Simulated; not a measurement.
# Rn⁵⁺ in [Hg] 6p1: an all-electron calculation

Wanted: eigenvalues, radial structure and energy terms of the radon ion Rn5+.

Method: scalar-relativistic Kohn-Sham, PW91, spin-polarised, spherical densities, finite nucleus; open shells are filled with parallel spins first. Code: a radial shooting solver on a logarithmic mesh, Libxc functionals.

## (1) Starting point

* element: radon (Z = 86)
* charge: +5
* electrons: 81
* configuration: [Hg] 6p1
* nuclear rms radius: 5.6915 fm

Outer shells as boxes (Hund's rule):

Rn⁵⁺
```
[Hg] core
6p [↑ ][  ][  ]
```

In the logs a row gives level, spin channel, occupation and eigenvalue; Etot, Ekin, Encl (electron-nucleus), Eh (Hartree) and Exc are energies, all in hartree; err is the last residual, it the number of iterations.

## (2) The run

Settings of this run:

```text
Z 86
configuration [Hg] 6p1
relativity scalar-relativistic
functional pw91,pw91
spin polarised
nucleus finite rms 5.6915 fm
c 137.035999084
```

What it wrote:

```text
1s      1   1.0000       -3624.11497232
2s      1   1.0000        -661.74492109
2p      1   3.0000        -561.72717511
3s      1   1.0000        -163.88846282
3p      1   3.0000        -135.59141535
3d      1   5.0000        -108.40665651
4s      1   1.0000         -40.66533337
4p      1   3.0000         -31.39496379
4d      1   5.0000         -21.18920309
4f      1   7.0000         -10.06595831
5s      1   1.0000          -9.48752152
5p      1   3.0000          -6.77454063
5d      1   5.0000          -3.76000584
6s      1   1.0000          -2.71586227
6p      1   1.0000          -2.05537569
1s      2   1.0000       -3624.11374376
2s      2   1.0000        -661.74442134
2p      2   3.0000        -561.72630319
3s      2   1.0000        -163.88773946
3p      2   3.0000        -135.59059946
3d      2   5.0000        -108.40590272
4s      2   1.0000         -40.66410910
4p      2   3.0000         -31.39366217
4d      2   5.0000         -21.18775502
4f      2   7.0000         -10.06437006
5s      2   1.0000          -9.48400157
5p      2   3.0000          -6.77063953
5d      2   5.0000          -3.75152030
6s      2   1.0000          -2.67987920
6p      2   0.0000          -2.01566382
Etot -23543.857367546636
Ekin 26978.38515072862
Encl -58881.1023952341
Eh 8778.511694928395
Exc -419.6518179695513
err 6.023969987863321e-09
it 15
```

## (3) Radial structure

Radial moments (bohr):

| level | occupation | energy (eV) | <r> | outermost maximum (interpolated) | 90 % within | nodes |
| --- | --- | --- | --- | --- | --- | --- |
| 1s up | 1 | -98617 | 0.01504 | 0.00913 | 0.0277 | 0 |
| 1s down | 1 | -98617 | 0.01504 | 0.00913 | 0.0277 | 0 |
| 2s up | 1 | -18007.0 | 0.06326 | 0.0534 | 0.0985 | 1 |
| 2s down | 1 | -18007.0 | 0.06326 | 0.0534 | 0.0985 | 1 |
| 2p up | 3 | -15285.4 | 0.05799 | 0.0449 | 0.0947 | 0 |
| 2p down | 3 | -15285.4 | 0.05799 | 0.0449 | 0.0947 | 0 |
| 3s up | 1 | -4459.6 | 0.1632 | 0.151 | 0.239 | 2 |
| 3s down | 1 | -4459.6 | 0.1632 | 0.151 | 0.239 | 2 |
| 3p up | 3 | -3689.6 | 0.1660 | 0.152 | 0.248 | 1 |
| 3p down | 3 | -3689.6 | 0.1660 | 0.152 | 0.248 | 1 |
| 3d up | 5 | -2949.9 | 0.1506 | 0.124 | 0.233 | 0 |
| 3d down | 5 | -2949.9 | 0.1506 | 0.124 | 0.233 | 0 |
| 4s up | 1 | -1106.6 | 0.3567 | 0.337 | 0.510 | 3 |
| 4s down | 1 | -1106.5 | 0.3567 | 0.337 | 0.510 | 3 |
| 4p up | 3 | -854.30 | 0.3816 | 0.358 | 0.552 | 2 |
| 4p down | 3 | -854.27 | 0.3816 | 0.358 | 0.552 | 2 |
| 4d up | 5 | -576.59 | 0.3987 | 0.362 | 0.592 | 1 |
| 4d down | 5 | -576.55 | 0.3987 | 0.362 | 0.592 | 1 |
| 4f up | 7 | -273.91 | 0.4069 | 0.321 | 0.638 | 0 |
| 4f down | 7 | -273.87 | 0.4069 | 0.321 | 0.638 | 0 |
| 5s up | 1 | -258.17 | 0.7681 | 0.719 | 1.09 | 4 |
| 5s down | 1 | -258.07 | 0.7681 | 0.719 | 1.09 | 4 |
| 5p up | 3 | -184.34 | 0.8686 | 0.800 | 1.24 | 3 |
| 5p down | 3 | -184.24 | 0.8682 | 0.800 | 1.24 | 3 |
| 5d up | 5 | -102.31 | 1.062 | 0.932 | 1.56 | 2 |
| 5d down | 5 | -102.08 | 1.058 | 0.932 | 1.55 | 2 |
| 6s up | 1 | -73.902 | 1.713 | 1.59 | 2.41 | 5 |
| 6s down | 1 | -72.923 | 1.709 | 1.58 | 2.41 | 5 |
| 6p up | 1 | -55.930 | 2.022 | 1.87 | 2.86 | 4 |
| 6p down | 0 | -54.849 | 2.026 | 1.86 | 2.88 | 4 |

The radial density on a logarithmic grid:

| r (bohr) | 4πr²ρ (e/bohr) |
| --- | --- |
| 0.000782 | 11.05 |
| 0.00121 | 20.39 |
| 0.00190 | 36.37 |
| 0.00295 | 60.07 |
| 0.00458 | 89.69 |
| 0.00717 | 115.5 |
| 0.0111 | 120.6 |
| 0.0173 | 108.6 |
| 0.0271 | 122.5 |
| 0.0420 | 163.1 |
| 0.0653 | 143.5 |
| 0.102 | 141.7 |
| 0.159 | 139.8 |
| 0.246 | 92.74 |
| 0.385 | 97.44 |
| 0.598 | 37.67 |
| 0.929 | 25.14 |
| 1.45 | 8.081 |
| 2.26 | 1.604 |
| 3.51 | 0.08069 |

Radial Coulomb (F) and exchange (G) integrals, eV:

| integral | shells | value |
| --- | --- | --- |
| F0 | 6p, 6p | 12.092 |
| F2 | 6p, 6p | 6.697 |
| F0 | 6p, 6s | 12.994 |
| G1 | 6p, 6s | 8.324 |
| F0 | 6p, 5d | 14.547 |
| F2 | 6p, 5d | 5.122 |
| G1 | 6p, 5d | 1.761 |
| G3 | 6p, 5d | 1.629 |
| F0 | 6p, 5p | 14.962 |
| F2 | 6p, 5p | 4.269 |

X-ray form factor f at sin θ/λ (1/Å): 0.05: 80.33, 0.15: 75.60, 0.25: 68.46, 0.4: 57.73, 0.6: 46.53, 1: 32.36, 1.5: 21.62.

## (4) Summary of results

```
                        quantity                   value
                    total energy     -23543.8574 hartree
exchange-correlation share of it                  1.78 %
                            −T/E                  1.1459
          highest occupied level       6p up, -55.930 eV
    most extended occupied level  6p up, <r> = 2.02 bohr
 radius at density 0.001 e/bohr³               3.30 bohr
    maxima of the radial density                       4
         ionisation energy, NIST          64 (theory) eV
```

6 principal shells are occupied and 4 maxima appear in the radial density; where shells overlap, one shows as a shoulder or not at all. −T/E is 1.146: with relativity the kinetic term as defined here no longer equals −E. Minus the highest eigenvalue, 55.930 eV, is 87 % of the tabulated ionisation energy (64 eV); the potential of a semilocal functional falls off too fast, so its top eigenvalue is too shallow. Open shells are spherical and high-spin; term and fine-structure splittings are not resolved. Spin-orbit splitting is averaged out at the scalar-relativistic level.

The run behind this took 0.56 s (wall time) on one thread (processor not recorded).
